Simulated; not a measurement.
**TeH2N radical (SMILES N[Te]): single points off equilibrium**

Aim: energy, forces and dipole at a structure displaced at random from a GFN2-xTB minimum, from CCSD(T) and from density functionals.

Method: single points in def2-TZVPP; program: unnamed code, Gaussian basis.

Correlated methods freeze the cores. Filled d shells of the heavier atoms are correlated. Core potentials replace the inner electrons past krypton, and spin-orbit coupling is left out. Orbitals are unrestricted.

## Step 1: The starting structure

4 atoms, charge 0, spin multiplicity 2.

Atoms are counted from 1 here; the program's logs count them from 0.

Bond lengths: N1–Te2 2.023 Å, N1–H3 1.131 Å, N1–H4 1.112 Å. Angles: Te2–N1–H3 120.0°, Te2–N1–H4 105.3°, H3–N1–H4 102.5°.

Geometry (Å):

```xyz
4
charge 0, multiplicity 2
N    -0.32360    0.19770    0.08080
Te    1.57800   -0.02750    0.73200
H    -1.01010   -0.69920    0.01930
H    -0.23540    0.50800   -0.98390
```

## Step 2: CCSD(T)/def2-TZVPP

run/in.yaml reads:

```yaml
crystal:
  periodic: [false, false, false]
  atoms:
    - {symbol: N, position_ang: [-0.323600, 0.197700, 0.080800]}
    - {symbol: Te, position_ang: [1.578000, -0.027500, 0.732000]}
    - {symbol: H, position_ang: [-1.010100, -0.699200, 0.019300]}
    - {symbol: H, position_ang: [-0.235400, 0.508000, -0.983900]}
basis:
  gaussian: {orbitals: def2-TZVPP}
magnetization: {spin_polarized: true, initial_magnetization: 1}
correlation: {method: ccsd_t}
scf: {omitted_lower_state_checks: [cluster_reference]}
output: {forces: true}
```

No record of the launch command was kept for these runs.

The log of the run, shortened:

```text
Functional definition: HF
  name "HF"
  cite "Fock, Z. Phys. 61, 126 (1930) doi:10.1007/BF01340294"
  parent pbe
[...]
828 factors; integrals over basis functions are off by at most 9.7e-4 eV
[...]
mean field -8778.48820473 eV, -322.6034912508 hartree, gradient 2.5e-6 eV, S^2 0.764456; 4 other end points of the search recorded, 0 dependent functions left out
5 core orbitals not correlated: weight in the atoms' cores, before any rotation towards them, 1.000 or more for the frozen orbitals, at most 0.000 for the correlated occupied ones
reference -8778.48820473 eV, -322.6034912508 hartree; 12, 11 occupied and 92, 93 virtual orbitals, 828 factors
second order -18.08553992 eV of doubles, -0.00000000 eV of singles
cycle   1  -17.22028142 eV  change    8.7e-1 eV  update   9.7e-2
[...]
cycle  22  -17.74615522 eV  change   -9.2e-8 eV  update   9.3e-8
perturbative correction -0.53763257 eV, -0.0197576326 hartree
[...]
working
Total energy: -8796.77199252 eV, -323.2754080588 hartree
Atom 0 at    -0.323600     0.197700     0.080800 Å, force    -1.727756    -1.624623    -3.659710 eV/Å
Atom 1 at     1.578000    -0.027500     0.732000 Å, force    -0.233005    -0.233005     0.145793 eV/Å
Atom 2 at    -1.010100    -0.699200     0.019300 Å, force     2.392619     2.514824     0.550210 eV/Å
Atom 3 at    -0.235400     0.508000    -0.983900 Å, force    -0.431859    -0.657196     2.963706 eV/Å
Dipole moment:    -0.121328    -0.157737    -0.261960 e Å
Checks for a lower state left out: cluster_reference
```

It took 96 s on 4 threads, shared host; peak memory 1.8 GiB.

## Step 3: PBE0-D4/def2-TZVPP

Changes to run/in.yaml since step 2:

```diff
@@ -10,4 +10,3 @@
 magnetization: {spin_polarized: true, initial_magnetization: 1}
-correlation: {method: ccsd_t}
-scf: {omitted_lower_state_checks: [cluster_reference]}
-output: {forces: true}
+hamiltonian: {xc: pbe0, dispersion: d4}
+output: {forces: true, orbitals: {seedname: orbitals}}
```

The log in run was not kept; the run's report gives a total energy of -8814.056103 eV.

Wall time 1.6 s (4 threads, shared host); peak memory 0.19 GiB.

## Step 4: wB97M-V/def2-TZVPP

Changes to run/in.yaml since step 3:

```diff
@@ -10,3 +10,3 @@
 magnetization: {spin_polarized: true, initial_magnetization: 1}
-hamiltonian: {xc: pbe0, dispersion: d4}
-output: {forces: true, orbitals: {seedname: orbitals}}
+hamiltonian: {xc: {name: wB97M-V}}
+output: {forces: true}
```

The log in run was not kept; the run's report gives a total energy of -8814.074454 eV.

Run time: 10 s. Hardware: 4 threads, shared host; peak memory 0.39 GiB.

## Step 5: r2SCAN-D4/def2-TZVPP

Changes to run/in.yaml since step 4:

```diff
@@ -10,3 +10,3 @@
 magnetization: {spin_polarized: true, initial_magnetization: 1}
-hamiltonian: {xc: {name: wB97M-V}}
+hamiltonian: {xc: r2scan, dispersion: d4}
 output: {forces: true}
```

The log of the run, shortened:

```text
Functional definition: r2SCAN
  name "r2SCAN"
  cite "Furness, Kaplan, Ning, Perdew & Sun, J. Phys. Chem. Lett. 11, 8208 (2020) doi:10.1021/acs.jpclett.0c02405"
  cite "Furness, Kaplan, Ning, Perdew & Sun, J. Phys. Chem. Lett. 11, 9248 (2020) doi:10.1021/acs.jpclett.0c03077"
  parent r2scan
[...]
659 factors; their error is unknown
[...]
mean field -8817.50294380 eV, -324.0372564666 hartree, gradient 1.9e-5 eV, S^2 0.755314; 3 other end points of the search recorded, 0 dependent functions left out
[...]
reference -8817.50295558 eV, -324.0372568995 hartree; 17, 16 occupied and 92, 93 virtual orbitals, 659 factors
Total energy: -8817.51388389 eV, -324.0376585072 hartree
Atom 0 at    -0.323600     0.197700     0.080800 Å, force    -1.681044    -1.659097    -3.725887 eV/Å
Atom 1 at     1.578000    -0.027500     0.732000 Å, force    -0.191282    -0.220959     0.186435 eV/Å
Atom 2 at    -1.010100    -0.699200     0.019300 Å, force     2.331102     2.498634     0.575927 eV/Å
Atom 3 at    -0.235400     0.508000    -0.983900 Å, force    -0.458776    -0.618578     2.963525 eV/Å
Dipole moment:    -0.167982    -0.149393    -0.279509 e Å
```

Wall time 3.2 s (4 threads, shared host); peak memory 0.2 GiB.

## Step 6: PBE-D4/def2-TZVPP

Changes to run/in.yaml since step 5:

```diff
@@ -10,3 +10,3 @@
 magnetization: {spin_polarized: true, initial_magnetization: 1}
-hamiltonian: {xc: r2scan, dispersion: d4}
+hamiltonian: {xc: pbe, dispersion: d4}
 output: {forces: true}
```

The log of the run, shortened:

```text
Functional definition: PBE
  name "PBE"
  cite "Perdew, Burke & Ernzerhof, Phys. Rev. Lett. 77, 3865 (1996) doi:10.1103/PhysRevLett.77.3865"
  parent pbe
[...]
659 factors; their error is unknown
[...]
mean field -8813.63409428 eV, -323.8950788690 hartree, gradient 1.9e-5 eV, S^2 0.752217; 3 other end points of the search recorded, 0 dependent functions left out
[...]
reference -8813.63412350 eV, -323.8950799428 hartree; 17, 16 occupied and 92, 93 virtual orbitals, 659 factors
Total energy: -8813.68711078 eV, -323.8970271894 hartree
Atom 0 at    -0.323600     0.197700     0.080800 Å, force    -1.733302    -1.538350    -3.507878 eV/Å
Atom 1 at     1.578000    -0.027500     0.732000 Å, force     0.078004    -0.223316     0.283041 eV/Å
Atom 2 at    -1.010100    -0.699200     0.019300 Å, force     2.097305     2.280257     0.555369 eV/Å
Atom 3 at    -0.235400     0.508000    -0.983900 Å, force    -0.442006    -0.518591     2.669468 eV/Å
Dipole moment:    -0.175982    -0.145270    -0.278460 e Å
```

Wall time 1.4 s (4 threads, shared host); peak memory 0.16 GiB.

## Step 7: r2SCAN0-D4/def2-TZVPP

Changes to run/in.yaml since step 6:

```diff
@@ -10,3 +10,3 @@
 magnetization: {spin_polarized: true, initial_magnetization: 1}
-hamiltonian: {xc: pbe, dispersion: d4}
+hamiltonian: {xc: {name: r2SCAN0}, dispersion: d4}
 output: {forces: true}
```

The log in run was not kept; the run's report gives a total energy of -8816.434478 eV.

Wall time 3.4 s (4 threads, shared host); peak memory 0.23 GiB.

## Step 8: LC-wPBE/def2-TZVPP

Changes to run/in.yaml since step 7:

```diff
@@ -10,3 +10,3 @@
 magnetization: {spin_polarized: true, initial_magnetization: 1}
-hamiltonian: {xc: {name: r2SCAN0}, dispersion: d4}
+hamiltonian: {xc: {name: LC-wPBE}}
 output: {forces: true}
```

The log in run was not kept; the run's report gives a total energy of -8815.439545 eV.

Wall time 3.3 s (4 threads, shared host); peak memory 0.2 GiB.

## Step 9: Comparison

| method | RMS force component (eV/Å) | RMS error against CCSD(T) (eV/Å) | angle to CCSD(T) forces (°) | dipole (D) |
| --- | --- | --- | --- | --- |
| CCSD(T) | 1.846 | reference | reference | 1.58 |
| PBE0-D4 | 1.894 | 0.105 | 2.9 | 1.65 |
| wB97M-V | 1.901 | 0.115 | 3.1 | 1.55 |
| r2SCAN-D4 | 1.848 | 0.039 | 1.2 | 1.72 |
| PBE-D4 | 1.715 | 0.181 | 4.0 | 1.73 |
| r2SCAN0-D4 | 1.982 | 0.187 | 3.8 | 1.65 |
| LC-wPBE | 1.959 | 0.265 | 7.2 | 1.56 |

Energy less the free neutral atoms in their ground states at the same level (atoms from separate runs):

Differences are taken before rounding.

| method | rung | energy less atoms (eV) | from CCSD(T) (eV) |
| --- | --- | --- | --- |
| PBE-D4 | GGA | -10.682 | -1.056 |
| r2SCAN-D4 | meta-GGA | -10.027 | -0.401 |
| PBE0-D4 | hybrid | -10.070 | -0.444 |
| r2SCAN0-D4 | hybrid | -9.595 | +0.031 |
| LC-wPBE | range-separated hybrid | -9.863 | -0.237 |
| wB97M-V | range-separated hybrid | -10.100 | -0.474 |
| Hartree-Fock | wavefunction | -5.322 | +4.304 |
| MP2 | wavefunction | -9.664 | -0.039 |
| CCSD | wavefunction | -9.325 | +0.301 |
| CCSD(T) | wavefunction | -9.626 | 0 |

Cost and force error (times from a shared host):

| method | time | RMS force error (eV/Å) |
| --- | --- | --- |
| CCSD(T) | 96 s | 0 |
| PBE0-D4 | 1.6 s | 0.105 |
| wB97M-V | 10 s | 0.115 |
| r2SCAN-D4 | 3.2 s | 0.039 |
| PBE-D4 | 1.4 s | 0.181 |
| r2SCAN0-D4 | 3.4 s | 0.187 |
| LC-wPBE | 3.3 s | 0.265 |

## Step 10: What came out

| quantity | value |
| --- | --- |
| energy less free atoms, CCSD(T)/def2-TZVPP | -9.626 eV |
| RMS force component | 1.715 to 1.982 eV/Å over the methods |
| RMS force error | PBE0-D4 0.105, wB97M-V 0.115, r2SCAN-D4 0.039, PBE-D4 0.181, r2SCAN0-D4 0.187, LC-wPBE 0.265 eV/Å |
| HOMO and LUMO, PBE0-D4 | -5.96 and -3.37 eV |
| T1 diagnostic | 0.017 |

Against CCSD(T) the functionals' energies less atoms differ by -1.056 to +0.031 eV, PBE-D4 by -1.056 eV. The reference is not at the basis limit: in triple zeta CCSD(T) underbinds, which counts against methods that bind more; the gaps are no ranking. On forces the order runs from r2SCAN-D4 to LC-wPBE. Frozen-core CCSD(T) forces in triple zeta carry basis errors of their own, and this is one geometry, so small gaps rank nothing.
